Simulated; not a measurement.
# Zr: energies, forces and stress near the listed structure, part 2 of 2

A set of self-consistent runs on Zr under moves of single atoms, random distortions, further strains and shifts, distortions that keep the symmetry, other functionals, to map its energy surface near the listed cell.

DFT PBE, scalar-relativistic, plane waves, PAW. The steps go on from the part before.

## (6) Functional and cell changed: PBEsol

Against the listed cell: strain xx, yy, zz, yz, xz, xy = -2.8, -2.8, -2.8, +0.0, +0.0, +0.0 %.

The input, input.yaml:

```yaml
crystal:
  lattice:
    - [3.1404680328, 0.0, 0.0]
    - [-1.5702340164, 2.7197250961, 0.0]
    - [0.0, 0.0, 5.00123696]
  atoms:
    - { symbol: Zr, position: [0.3333333333, 0.6666666667, 0.25] }
    - { symbol: Zr, position: [0.6666666667, 0.3333333333, 0.75] }
basis:
  ecutwfc: 420
kpoints:
  mp_grid: { grid: [15, 15, 8] }
hamiltonian:
  xc: pbesol
scf:
  occupations: { method: gaussian, width: 0.1 }
output:
  forces: true
  stress: true
  eigenvalues: true
```

On the command line:

```sh
$ dft run input.yaml --threads 1 --pin off --max-ram 1331MiB --backend cpu --events-out ev --progress --plain --runs-dir out
```

Standard output, shortened:

```text
Warning: RAYON_NUM_THREADS=1 ignored (pool sized by the plan → 1); use --threads N
[...]
Pseudopotentials: kind: paw
Pseudopotential: Zr, paw, valence charge 12, recommended cutoff 420 eV (normal), Zr.paw
Functional definition: PBEsol
[...]
Crystal: 2 atoms, lattice volume = 42.717 Å³
Basis set: ecut = 420 eV, 833 PW (Γ), exchange–correlation on 48×48×72 points (8 copies of the dense FFT grid, shifted against one another)
Bands: 16, of which v1, the nominal top of the filled ones, is band 12 counted from 1 (11 counted from 0)
Symmetry: 24 space group operations
Space group: P63/mmc (ITA 194), of the structure as read, at distance tolerance 3.5e-5 Å
k-points: 135 of 1800
[...]
SCF iter   1: F=—  HF=-8257.239680 eV  |F-HF|=—  |Δ(HF+E_count)|=         —  Δρ=3.77e-3  dr2=2.52e-3  ethr=1.77e-3  ⟨swp⟩=4.8  Hψ=9204  notcnv=0
[...]
SCF iter   6: F=-8257.238662 eV  HF=-8257.238662 eV  |F-HF|=1.96e-9  |Δ(HF+E_count)|=   2.89e-8  Δρ=3.16e-6  dr2=2.85e-9  ethr=3.05e-10  ⟨swp⟩=2.2  Hψ=7854  notcnv=0
[...]
SCF converged after 6 iterations
Free energy (F): -8257.238662 eV
[...]
E sigma→0 (E₀):  -8257.233498 eV
Entropy (-TS):   -0.010328 eV (-5.164 meV/atom)
Fermi energy:    15.345251 eV
[...]
--- Forces (eV/Å), atoms counted from 1 ---
  atom   1  Zr    -0.00000000    -0.00000000     0.00000000
  atom   2  Zr     0.00000000     0.00000000    -0.00000000
[...]
--- Stress (GPa, compression-positive) ---
        4.927528       0.000000       0.000000
       -0.000000       4.927528       0.000000
        0.000000       0.000000       6.643644
  P = ⅓ Tr σ = 5.4996 GPa (54.996 kbar)
--- Band table (eV; the first three rows and the last of 135) ---
  k-point 0: bands = ["-33.2508", "-33.0278", "-11.9795", "-10.8368", "-10.8368", "-10.6520", "-10.6520", "-10.6440", "9.5219", "12.0396", "16.1811", "16.1811", "16.3634", "16.8757", "16.9644", "16.9644"]
[...]
```

Wall time 9.2 s (1 thread of an x86-64 CPU, shared host); peak memory 0.39 GiB.

## (7) A random distortion, cell strained

What differs from the listed cell: strain xx, yy, zz, yz, xz, xy = +1.3, +0.1, -3.8, -1.1, +1.9, +0.9 %; atoms moved by 0.06 Å root mean square, at most 0.06 Å.

The input, input.yaml:

```yaml
crystal:
  lattice:
    - [3.2754362786, 0.0293142239, 0.0607615666]
    - [-1.6123312767, 2.786826557, -0.0617854799]
    - [0.0967636, -0.05774934, 4.95223752]
  atoms:
    - { symbol: Zr, position: [0.3510321485, 0.6842301289, 0.2536487274] }
    - { symbol: Zr, position: [0.6489678515, 0.3157698711, 0.7463512726] }
basis:
  ecutwfc: 420
kpoints:
  mp_grid: { grid: [14, 14, 8] }
hamiltonian:
  xc: pbe
scf:
  occupations: { method: gaussian, width: 0.1 }
output:
  forces: true
  stress: true
  eigenvalues: true
```

On the command line:

```sh
$ dft run input.yaml --threads 1 --pin off --max-ram 1331MiB --backend cpu --events-out ev --progress --plain --runs-dir out
```

Standard output, shortened:

```text
Warning: RAYON_NUM_THREADS=1 ignored (pool sized by the plan → 1); use --threads N
[...]
[... 3 set-up lines as earlier in the session ...]
[...]
Crystal: 2 atoms, lattice volume = 45.416 Å³
Basis set: ecut = 420 eV, 913 PW (Γ), exchange–correlation on 48×48×72 points (8 copies of the dense FFT grid, shifted against one another)
Bands: 16, of which v1, the nominal top of the filled ones, is band 12 counted from 1 (11 counted from 0)
[... 2 set-up lines as earlier in the session ...]
k-points: 788 of 1568
[...]
SCF iter   1: F=—  HF=-8367.611712 eV  |F-HF|=—  |Δ(HF+E_count)|=         —  Δρ=3.28e-3  dr2=2.30e-3  ethr=1.77e-3  ⟨swp⟩=4.8  Hψ=53513  notcnv=0
[...]
SCF iter   7: F=-8367.611373 eV  HF=-8367.611373 eV  |F-HF|=3.57e-8  |Δ(HF+E_count)|=   7.87e-8  Δρ=5.09e-6  dr2=4.27e-8  ethr=4.17e-10  ⟨swp⟩=2.5  Hψ=42047  notcnv=0
[...]
SCF converged after 7 iterations
Free energy (F): -8367.611373 eV
[...]
E sigma→0 (E₀):  -8367.606127 eV
Entropy (-TS):   -0.010492 eV (-5.246 meV/atom)
Fermi energy:    14.412849 eV
[...]
--- Forces (eV/Å), atoms counted from 1 ---
  atom   1  Zr    -0.08389050    -0.13308161    -0.20469768
  atom   2  Zr     0.08389050     0.13308161     0.20469768
[...]
--- Stress (GPa, compression-positive) ---
        0.061107      -1.088718      -0.990845
       -1.088718       2.614776       0.836803
       -0.990845       0.836803       6.903880
  P = ⅓ Tr σ = 3.1933 GPa (31.933 kbar)
--- Band table (eV; the first three rows and the last of 788) ---
  k-point 0: bands = ["-34.3827", "-34.1730", "-13.0224", "-12.0851", "-12.0484", "-11.9117", "-11.8579", "-11.7919", "8.7353", "11.3240", "15.0818", "15.3104", "15.5255", "15.7566", "16.1175", "16.1774"]
[...]
```

It took 62 s on 1 thread of an x86-64 CPU, shared host; peak memory 0.74 GiB.

## (8) A change within the space group

The change: strain xx, yy, zz, yz, xz, xy = +5.3, +5.3, +3.8, +0.0, +0.0, +0.0 %.

The input, input.yaml:

```yaml
crystal:
  lattice:
    - [3.4024214888, 0.0, 0.0]
    - [-1.7012107443, 2.9465834436, 0.0]
    - [0.0, 0.0, 5.34119631]
  atoms:
    - { symbol: Zr, position: [0.3333333333, 0.6666666667, 0.25] }
    - { symbol: Zr, position: [0.6666666667, 0.3333333333, 0.75] }
basis:
  ecutwfc: 420
kpoints:
  mp_grid: { grid: [15, 15, 8] }
hamiltonian:
  xc: pbe
scf:
  occupations: { method: gaussian, width: 0.1 }
output:
  forces: true
  stress: true
  eigenvalues: true
  populations: true
```

On the command line:

```sh
$ dft run input.yaml --threads 1 --pin off --max-ram 1331MiB --backend cpu --events-out ev --progress --plain --runs-dir out
```

Standard output, shortened:

```text
Warning: RAYON_NUM_THREADS=1 ignored (pool sized by the plan → 1); use --threads N
[...]
[... 3 set-up lines as earlier in the session ...]
[...]
Crystal: 2 atoms, lattice volume = 53.548 Å³
Basis set: ecut = 420 eV, 1085 PW (Γ), exchange–correlation on 48×48×72 points (8 copies of the dense FFT grid, shifted against one another)
Bands: 16, of which v1, the nominal top of the filled ones, is band 12 counted from 1 (11 counted from 0)
[... 1 set-up line as earlier in the session ...]
Space group: P63/mmc (ITA 194), of the structure as read, at distance tolerance 3.8e-5 Å
k-points: 135 of 1800
[...]
SCF iter   1: F=—  HF=-8367.444227 eV  |F-HF|=—  |Δ(HF+E_count)|=         —  Δρ=4.36e-3  dr2=8.81e-3  ethr=1.77e-3  ⟨swp⟩=4.6  Hψ=9041  notcnv=0
[...]
SCF iter   6: F=-8367.440726 eV  HF=-8367.440726 eV  |F-HF|=2.26e-10  |Δ(HF+E_count)|=   2.18e-8  Δρ=3.78e-6  dr2=6.72e-9  ethr=4.17e-10  ⟨swp⟩=4.3  Hψ=8132  notcnv=0
[...]
SCF converged after 6 iterations
Free energy (F): -8367.440726 eV
[...]
E sigma→0 (E₀):  -8367.435761 eV
Entropy (-TS):   -0.009930 eV (-4.965 meV/atom)
Fermi energy:    11.886515 eV
[...]
--- Forces (eV/Å), atoms counted from 1 ---
  atom   1  Zr     0.00000000    -0.00000000     0.00000000
  atom   2  Zr    -0.00000000     0.00000000     0.00000000
[...]
--- Stress (GPa, compression-positive) ---
      -10.262835       0.000000       0.000000
        0.000000     -10.262835       0.000000
        0.000000       0.000000      -9.577942
  P = ⅓ Tr σ = -10.0345 GPa (-100.345 kbar)
--- Band table (eV; the first three rows and the last of 135) ---
  k-point 0: bands = ["-37.2665", "-37.1766", "-15.5907", "-15.0326", "-15.0326", "-14.9364", "-14.9334", "-14.9334", "6.5070", "9.2136", "12.6702", "12.6702", "12.7096", "12.9051", "13.2639", "13.2639"]
[...]
--- Löwdin populations: 2 sites ---
  site symbol       q [e]
     0     Zr     11.9031
     1     Zr     11.9031
  spilling = 0.008074 (of n_electrons = 24.000000)
```

It took 13 s on 1 thread of an x86-64 CPU, shared host; peak memory 0.4 GiB.

By site:

| atom | Löwdin electrons |
| --- | --- |
| Zr1 | 11.90 |
| Zr2 | 11.90 |

The Löwdin counts miss 0.19 of the 24 electrons, which the atomic orbitals do not span, so they are no charges.

## (9) A change within the space group

The change: strain xx, yy, zz, yz, xz, xy = -1.2, -1.2, -4.2, +0.0, +0.0, +0.0 %.

Edit input.yaml of step 8 so:

```diff
@@ -2,5 +2,5 @@
   lattice:
-    - [3.4024214888, 0.0, 0.0]
-    - [-1.7012107443, 2.9465834436, 0.0]
-    - [0.0, 0.0, 5.34119631]
+    - [3.1942808032, 0.0, 0.0]
+    - [-1.5971404016, 2.7663283224, 0.0]
+    - [0.0, 0.0, 4.93252451]
   atoms:
```

On the command line:

```sh
$ dft run input.yaml --threads 1 --pin off --max-ram 1331MiB --backend cpu --events-out ev --progress --plain --runs-dir out
```

Standard output, shortened:

```text
Warning: RAYON_NUM_THREADS=1 ignored (pool sized by the plan → 1); use --threads N
[...]
[... 3 set-up lines as earlier in the session ...]
[...]
Crystal: 2 atoms, lattice volume = 43.586 Å³
Basis set: ecut = 420 eV, 881 PW (Γ), exchange–correlation on 48×48×72 points (8 copies of the dense FFT grid, shifted against one another)
Bands: 16, of which v1, the nominal top of the filled ones, is band 12 counted from 1 (11 counted from 0)
[... 2 set-up lines as earlier in the session ...]
k-points: 135 of 1800
[...]
SCF iter   1: F=—  HF=-8367.588413 eV  |F-HF|=—  |Δ(HF+E_count)|=         —  Δρ=3.37e-3  dr2=1.86e-3  ethr=1.77e-3  ⟨swp⟩=4.9  Hψ=9190  notcnv=0
[...]
SCF iter   6: F=-8367.588620 eV  HF=-8367.588620 eV  |F-HF|=8.73e-11  |Δ(HF+E_count)|=   1.15e-8  Δρ=7.73e-7  dr2=2.22e-10  ethr=8.69e-11  ⟨swp⟩=2.0  Hψ=6949  notcnv=0
[...]
SCF converged after 6 iterations
Free energy (F): -8367.588620 eV
[...]
E sigma→0 (E₀):  -8367.583513 eV
Entropy (-TS):   -0.010212 eV (-5.106 meV/atom)
Fermi energy:    15.144163 eV
[...]
--- Forces (eV/Å), atoms counted from 1 ---
  atom   1  Zr     0.00000000     0.00000000     0.00000000
  atom   2  Zr    -0.00000000    -0.00000000    -0.00000000
[...]
--- Stress (GPa, compression-positive) ---
        6.232333       0.000000      -0.000000
       -0.000000       6.232333       0.000000
       -0.000000       0.000000      10.828058
  P = ⅓ Tr σ = 7.7642 GPa (77.642 kbar)
--- Band table (eV; the first three rows and the last of 135) ---
  k-point 0: bands = ["-33.6069", "-33.3796", "-12.3008", "-11.2373", "-11.2373", "-11.0362", "-11.0362", "-10.9887", "9.3607", "11.8896", "15.9107", "15.9107", "16.4253", "16.7500", "16.7500", "16.8290"]
[...]
--- Löwdin populations: 2 sites ---
  site symbol       q [e]
     0     Zr     11.9400
     1     Zr     11.9400
  spilling = 0.005003 (of n_electrons = 24.000000)
```

It took 12 s on 1 thread of an x86-64 CPU, shared host; peak memory 0.38 GiB.

By site:

| atom | Löwdin electrons |
| --- | --- |
| Zr1 | 11.94 |
| Zr2 | 11.94 |

## (10) Results

The summary covers parts 1 to 2.

```
step                                  case  energy (meV/atom)  pressure (GPa)  largest force (eV/Å)  gap on the mesh (eV)
   2  a distortion that keeps the symmetry               +0.0             3.7                  0.00                  0.00
   3                        one atom moved              -51.9             0.5                  0.10                  0.00
   4       a change within the space group              -29.2             3.9                  0.00                  0.00
   5               a single atom displaced              -47.3             0.6                  0.30                  0.00
   6   functional and cell changed: PBEsol                n/a             5.5                  0.00                  0.00
   7    a random distortion, cell strained             -20.3*             3.2                  0.26                  0.00
   8       a change within the space group              +64.9           -10.0                  0.00                  0.00
   9       a change within the space group               -9.0             7.8                  0.00                  0.00
```

Energies are counted from step 2, with the smearing taken to zero; a star marks another k mesh, which can shift energies by itself, so starred rows don't rank against the others. Other atoms or functionals have another zero of energy (n/a). A gap of 0.00 means none on the mesh at this level.

In words: Among the distorted cells of the listed formula and level the largest force, 0.30 eV/Å, comes in step 5, shared by 2 atoms. The distorted cells of the listed formula and level show no gap on the mesh.
